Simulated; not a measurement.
# GaO+ (singlet): PBE, r2SCAN, PBE0, B3LYP, wB97M-V, B2PLYP, RPA-PBE over vertical gaps between states, cc-pVDZ

How well do these functionals follow the top wave-function level for GaO+ (singlet) over vertical gaps between states?

Program: an electronic-structure code, Gaussian basis. Level of theory: cc-pVDZ, all electrons in the functionals, frozen cores in the correlation of double hybrids and RPA. These are calculated values, not measurements.

The runs, in order: PBE, r2SCAN, PBE0, B3LYP, wB97M-V, B2PLYP, RPA-PBE, at charge 1, singlet; charge 1, triplet.

6 further runs of the same task are left out: 3 for a known fault of the program, 3 set aside as unsound or not needed.

## Step 1: What is computed

The geometry is a PBE0/def2-TZVP stationary point (not a proven minimum). No spin-orbit coupling is included. The filled d shell of Ga may be among the frozen orbitals whatever the setting's name suggests; the logs give the count.

2 atoms, charge 1, spin multiplicity 1.

Atoms are counted from 1 here; the program's logs count them from 0.

Bond lengths: O1–Ga2 1.671 Å.

No dispersion term is added; wB97M-V holds VV10 nonlocal correlation. B3LYP takes the VWN-RPA correlation.

The geometry shown and the zero of energy belong to the point charge 1, singlet. The yardstick, FCI, and other wave-function levels (R restricted, U unrestricted, valence and pair active spaces) come from earlier runs.

## Step 2: PBE, charge 1, singlet

Input file in.yaml:

```yaml
crystal:
  periodic: [false, false, false]
  atoms:
    - {symbol: O, position_ang: [0.000000, 0.000000, 0.000000]}
    - {symbol: Ga, position_ang: [0.000000, 0.000000, 1.671000]}
basis:
  gaussian: {orbitals: cc-pVDZ}
total_charge: 1
magnetization: {spin_polarized: true, initial_magnetization: 0}
hamiltonian: {xc: {name: PBE}}
output: {orbitals: {seedname: orbitals}}
```

Command:

```
dft run in.yaml --threads 1 --pin off --events-out ev --progress --plain --max-ram 2816MiB --backend cpu
```

The program printed:

```text
Functional definition: PBE
  name "PBE"
  cite "Perdew, Burke & Ernzerhof, Phys. Rev. Lett. 77, 3865 (1996) doi:10.1103/PhysRevLett.77.3865"
  parent pbe
  parameter kappa = 0.804
  parameter beta = 0.06672455060314922
  exchange = pbe_x(kappa = kappa, mu = beta*pi^2/3)
  correlation = pbe_c(beta = beta)
454 factors; integrals over basis functions are off by at most 5.8e-4 eV
mean field evaluation 1: about -54360.6530 eV, gradient 9.2e1 eV
mean field evaluation 2: about -54082.9028 eV, gradient 1.5e2 eV
mean field evaluation 4: about -54385.8258 eV, gradient 4.2e1 eV
mean field evaluation 8: about -54402.1112 eV, gradient 5.8e0 eV
mean field evaluation 16: about -54402.2728 eV, gradient 1.3e-3 eV
mean field evaluation 32: about -54402.4462 eV, gradient 7.1e-6 eV
mean field evaluation 64: about -54398.6807 eV, gradient 3.1e-1 eV
mean field evaluation 96: about -54397.2041 eV, gradient 4.4e0 eV
mean field evaluation 128: about -54402.2188 eV, gradient 4.0e0 eV
mean field -54402.44615185 eV, -1999.2530207780 hartree, gradient 7.1e-6 eV, S^2 0.540952; 17 other end points of the search recorded, 0 dependent functions left out
reference -54402.44618364 eV, -1999.2530219464 hartree; 19, 19 occupied and 22, 22 virtual orbitals, 454 factors
Total energy: -54402.44618364 eV, -1999.2530219464 hartree
```

Run time: 3.7 s. Hardware: 1 thread of AMD EPYC 7R13, shared host.

From the report: ⟨S²⟩ of the determinant 0.541 (pure singlet: 0.00). The determinant is far from a pure spin state, so its energy mixes those of several spin states (harmless only where they are near-degenerate, as at dissociation).

## Step 3: PBE, charge 1, triplet

in.yaml: that of step 2 with these lines changed.

```diff
@@ -8,3 +8,3 @@
 total_charge: 1
-magnetization: {spin_polarized: true, initial_magnetization: 0}
+magnetization: {spin_polarized: true, initial_magnetization: 2}
 hamiltonian: {xc: {name: PBE}}
```

Launched as before.

The program printed:

```text
Functional definition: PBE
  name "PBE"
  cite "Perdew, Burke & Ernzerhof, Phys. Rev. Lett. 77, 3865 (1996) doi:10.1103/PhysRevLett.77.3865"
  parent pbe
  parameter kappa = 0.804
  parameter beta = 0.06672455060314922
  exchange = pbe_x(kappa = kappa, mu = beta*pi^2/3)
  correlation = pbe_c(beta = beta)
454 factors; integrals over basis functions are off by at most 5.8e-4 eV
mean field evaluation 1: about -54383.7471 eV, gradient 6.4e1 eV
mean field evaluation 2: about -54219.0697 eV, gradient 1.3e2 eV
mean field evaluation 4: about -54400.9202 eV, gradient 1.6e1 eV
mean field evaluation 8: about -54402.3594 eV, gradient 9.1e-2 eV
mean field evaluation 16: about -54402.1743 eV, gradient 6.0e0 eV
mean field -54402.35944545 eV, -1999.2498343766 hartree, gradient 5.4e-5 eV, S^2 2.004094; 1 other end points of the search recorded, 0 dependent functions left out
reference -54402.35947598 eV, -1999.2498354985 hartree; 20, 18 occupied and 21, 23 virtual orbitals, 454 factors
Total energy: -54402.35947598 eV, -1999.2498354985 hartree
```

It took 0.92 s on 1 thread of AMD EPYC 7R13, shared host.

From the report: ⟨S²⟩ of the determinant 2.004 (pure triplet: 2.00).

From charge 1, singlet: +86.7 meV.

## Step 4: r2SCAN, charge 1, singlet

Input file in.yaml:

```yaml
crystal:
  periodic: [false, false, false]
  atoms:
    - {symbol: O, position_ang: [0.000000, 0.000000, 0.000000]}
    - {symbol: Ga, position_ang: [0.000000, 0.000000, 1.671000]}
basis:
  gaussian: {orbitals: cc-pVDZ}
total_charge: 1
magnetization: {spin_polarized: true, initial_magnetization: 0}
hamiltonian: {xc: {name: r2SCAN}}
```

Launched as before.

The program printed, shortened:

```text
Functional definition: r2SCAN
  name "r2SCAN"
  cite "Furness, Kaplan, Ning, Perdew & Sun, J. Phys. Chem. Lett. 11, 8208 (2020) doi:10.1021/acs.jpclett.0c02405"
  cite "Furness, Kaplan, Ning, Perdew & Sun, J. Phys. Chem. Lett. 11, 9248 (2020) doi:10.1021/acs.jpclett.0c03077"
  parent r2scan
[...]
454 factors; integrals over basis functions are off by at most 5.8e-4 eV
[...]
mean field -54410.88311884 eV, -1999.5630735963 hartree, gradient 2.9e-6 eV, S^2 0.941018; 19 other end points of the search recorded, 0 dependent functions left out
reference -54410.88313161 eV, -1999.5630740655 hartree; 19, 19 occupied and 22, 22 virtual orbitals, 454 factors
Total energy: -54410.88313161 eV, -1999.5630740655 hartree
```

Wall time 17 s (1 thread of AMD EPYC 7R13, shared host).

From the report: ⟨S²⟩ of the determinant 0.941 (pure singlet: 0.00). The determinant is far from a pure spin state, so its energy mixes those of several spin states (harmless only where they are near-degenerate, as at dissociation).

## Step 5: r2SCAN, charge 1, triplet

in.yaml: that of step 4 with these lines changed.

```diff
@@ -8,3 +8,4 @@
 total_charge: 1
-magnetization: {spin_polarized: true, initial_magnetization: 0}
+magnetization: {spin_polarized: true, initial_magnetization: 2}
 hamiltonian: {xc: {name: r2SCAN}}
+output: {forces: true}
```

Same command.

The program printed, shortened:

```text
Functional definition: r2SCAN
  name "r2SCAN"
  cite "Furness, Kaplan, Ning, Perdew & Sun, J. Phys. Chem. Lett. 11, 8208 (2020) doi:10.1021/acs.jpclett.0c02405"
  cite "Furness, Kaplan, Ning, Perdew & Sun, J. Phys. Chem. Lett. 11, 9248 (2020) doi:10.1021/acs.jpclett.0c03077"
  parent r2scan
[...]
454 factors; integrals over basis functions are off by at most 5.8e-4 eV
[...]
mean field -54411.08866364 eV, -1999.5706272284 hartree, gradient 2.9e-6 eV, S^2 2.008856; 1 other end points of the search recorded, 0 dependent functions left out
[...]
reference -54411.08867586 eV, -1999.5706276773 hartree; 20, 18 occupied and 21, 23 virtual orbitals, 454 factors
Total energy: -54411.08867586 eV, -1999.5706276773 hartree
Atom 0 at     0.000000     0.000000     0.000000 Å, force    -0.000000    -0.000000    -5.243441 eV/Å
Atom 1 at     0.000000     0.000000     1.671000 Å, force     0.000000     0.000000     5.243441 eV/Å
Dipole moment:     0.000000    -0.000000     0.475074 e Å
```

Wall time 2.2 s (1 thread of AMD EPYC 7R13, shared host).

From the report: ⟨S²⟩ of the determinant 2.009 (pure triplet: 2.00).

From charge 1, singlet: -205.5 meV.

## Step 6: PBE0, charge 1, singlet

in.yaml: that of step 5 with these lines changed.

```diff
@@ -8,4 +8,4 @@
 total_charge: 1
-magnetization: {spin_polarized: true, initial_magnetization: 2}
-hamiltonian: {xc: {name: r2SCAN}}
-output: {forces: true}
+magnetization: {spin_polarized: true, initial_magnetization: 0}
+hamiltonian: {xc: {name: PBE0}}
+output: {orbitals: {seedname: orbitals}}
```

The command is unchanged.

The program printed, shortened:

```text
Functional definition: PBE0
  name "PBE0"
  cite "Adamo & Barone, J. Chem. Phys. 110, 6158 (1999) doi:10.1063/1.478522"
  cite "Perdew, Burke & Ernzerhof, Phys. Rev. Lett. 77, 3865 (1996) doi:10.1103/PhysRevLett.77.3865"
  parent pbe
[...]
454 factors; integrals over basis functions are off by at most 5.8e-4 eV
[...]
mean field -54403.19789878 eV, -1999.2806469682 hartree, gradient 4.0e-6 eV, S^2 1.006169; 8 other end points of the search recorded, 0 dependent functions left out
reference -54403.19792147 eV, -1999.2806478022 hartree; 19, 19 occupied and 22, 22 virtual orbitals, 454 factors
Total energy: -54403.19792147 eV, -1999.2806478022 hartree
```

Run time: 5.5 s. Hardware: 1 thread of AMD EPYC 7R13, shared host.

From the report: ⟨S²⟩ of the determinant 1.006 (pure singlet: 0.00). The determinant is far from a pure spin state, so its energy mixes those of several spin states (harmless only where they are near-degenerate, as at dissociation).

## Step 7: PBE0, charge 1, triplet

in.yaml: that of step 6 with these lines changed.

```diff
@@ -8,4 +8,4 @@
 total_charge: 1
-magnetization: {spin_polarized: true, initial_magnetization: 0}
+magnetization: {spin_polarized: true, initial_magnetization: 2}
 hamiltonian: {xc: {name: PBE0}}
-output: {orbitals: {seedname: orbitals}}
+output: {forces: true, orbitals: {seedname: orbitals}}
```

Same command.

The program printed, shortened:

```text
Functional definition: PBE0
  name "PBE0"
  cite "Adamo & Barone, J. Chem. Phys. 110, 6158 (1999) doi:10.1063/1.478522"
  cite "Perdew, Burke & Ernzerhof, Phys. Rev. Lett. 77, 3865 (1996) doi:10.1103/PhysRevLett.77.3865"
  parent pbe
[...]
454 factors; integrals over basis functions are off by at most 5.8e-4 eV
[...]
mean field -54403.40821350 eV, -1999.2883758915 hartree, gradient 7.3e-5 eV, S^2 2.007973; 0 other end points of the search recorded, 0 dependent functions left out
[...]
reference -54403.40823618 eV, -1999.2883767252 hartree; 20, 18 occupied and 21, 23 virtual orbitals, 454 factors
Total energy: -54403.40823618 eV, -1999.2883767252 hartree
Atom 0 at     0.000000     0.000000     0.000000 Å, force    -0.000000     0.000000    -5.456983 eV/Å
Atom 1 at     0.000000     0.000000     1.671000 Å, force     0.000000     0.000000     5.456983 eV/Å
Dipole moment:    -0.000000     0.000000     0.492242 e Å
```

It took 1.1 s on 1 thread of AMD EPYC 7R13, shared host.

From the report: ⟨S²⟩ of the determinant 2.008 (pure triplet: 2.00).

From charge 1, singlet: -210.3 meV.

The fields below are evaluated on a grid from the run's orbitals.

Frontier orbitals at PBE0/cc-pVDZ (alpha spin), with the share of their density that lies nearest to each atom:

```csv
orbital,energy (eV),lies on
HOMO-1,-17.82,O1 93 %; Ga2 7 %
HOMO,-15.88,Ga2 79 %; O1 21 %
LUMO,-8.45,Ga2 90 %; O1 10 %
```

ELF in a plane through or near 2 of the atoms.

Values, 10 rows by 14 columns:
```
0.00 0.00 0.00 0.00 0.00 0.00 0.00 0.00 0.00 0.00 0.00 0.00 0.00 0.00
0.00 0.00 0.00 0.00 0.00 0.00 0.00 0.01 0.06 0.19 0.24 0.08 0.00 0.00
0.00 0.00 0.00 0.01 0.03 0.03 0.03 0.05 0.16 0.34 0.72 0.67 0.09 0.00
0.00 0.00 0.01 0.12 0.35 0.37 0.25 0.17 0.17 0.19 0.43 0.84 0.65 0.05
0.00 0.00 0.08 0.44 0.84 0.62 0.71 0.14 0.64 0.61 0.25 0.63 0.91 0.25
0.00 0.00 0.11 0.53 0.88 0.26 0.76 0.11 0.63 0.70 0.23 0.60 0.93 0.31
0.00 0.00 0.04 0.28 0.66 0.64 0.51 0.19 0.27 0.25 0.32 0.72 0.84 0.14
0.00 0.00 0.00 0.04 0.12 0.12 0.09 0.11 0.17 0.24 0.61 0.89 0.34 0.01
0.00 0.00 0.00 0.00 0.01 0.01 0.01 0.03 0.14 0.35 0.62 0.45 0.03 0.00
0.00 0.00 0.00 0.00 0.00 0.00 0.00 0.00 0.01 0.03 0.02 0.00 0.00 0.00
```
The map spans 6.9 Å across and 5.2 Å up, centred on the molecule. Atoms in the plane (x, y in Å): O1 (-0.8, 0.0), Ga2 (0.8, 0.0).

On the surface of density 0.002 e/bohr³ the electrostatic potential runs from 3.98 V near O1 to 9.29 V near Ga2.

The spin density lies nearest to O1 63 %; Ga2 37 %.

## Step 8: B3LYP, charge 1, singlet

Input file in.yaml:

```yaml
crystal:
  periodic: [false, false, false]
  atoms:
    - {symbol: O, position_ang: [0.000000, 0.000000, 0.000000]}
    - {symbol: Ga, position_ang: [0.000000, 0.000000, 1.671000]}
basis:
  gaussian: {orbitals: cc-pVDZ}
total_charge: 1
magnetization: {spin_polarized: true, initial_magnetization: 0}
hamiltonian: {xc: {name: B3LYP}}
```

Same command.

The program printed, shortened:

```text
Functional definition: B3LYP
  name "B3LYP"
  cite "Stephens, Devlin, Chabalowski & Frisch, J. Phys. Chem. 98, 11623 (1994) doi:10.1021/j100096a001"
  cite "Becke, Phys. Rev. A 38, 3098 (1988) doi:10.1103/PhysRevA.38.3098"
  cite "Lee, Yang & Parr, Phys. Rev. B 37, 785 (1988) doi:10.1103/PhysRevB.37.785"
  cite "Vosko, Wilk & Nusair, Can. J. Phys. 58, 1200 (1980) doi:10.1139/p80-159"
[...]
454 factors; integrals over basis functions are off by at most 5.8e-4 eV
[...]
mean field -54413.54763297 eV, -1999.6609926845 hartree, gradient 9.4e-6 eV, S^2 0.801614; 6 other end points of the search recorded, 0 dependent functions left out
reference -54413.54780375 eV, -1999.6609989603 hartree; 19, 19 occupied and 22, 22 virtual orbitals, 454 factors
Total energy: -54413.54780375 eV, -1999.6609989603 hartree
```

Wall time 4 s (1 thread of AMD EPYC 7R13, shared host).

From the report: ⟨S²⟩ of the determinant 0.802 (pure singlet: 0.00). The determinant is far from a pure spin state, so its energy mixes those of several spin states (harmless only where they are near-degenerate, as at dissociation).

(Part 1 of 2 ends here.)
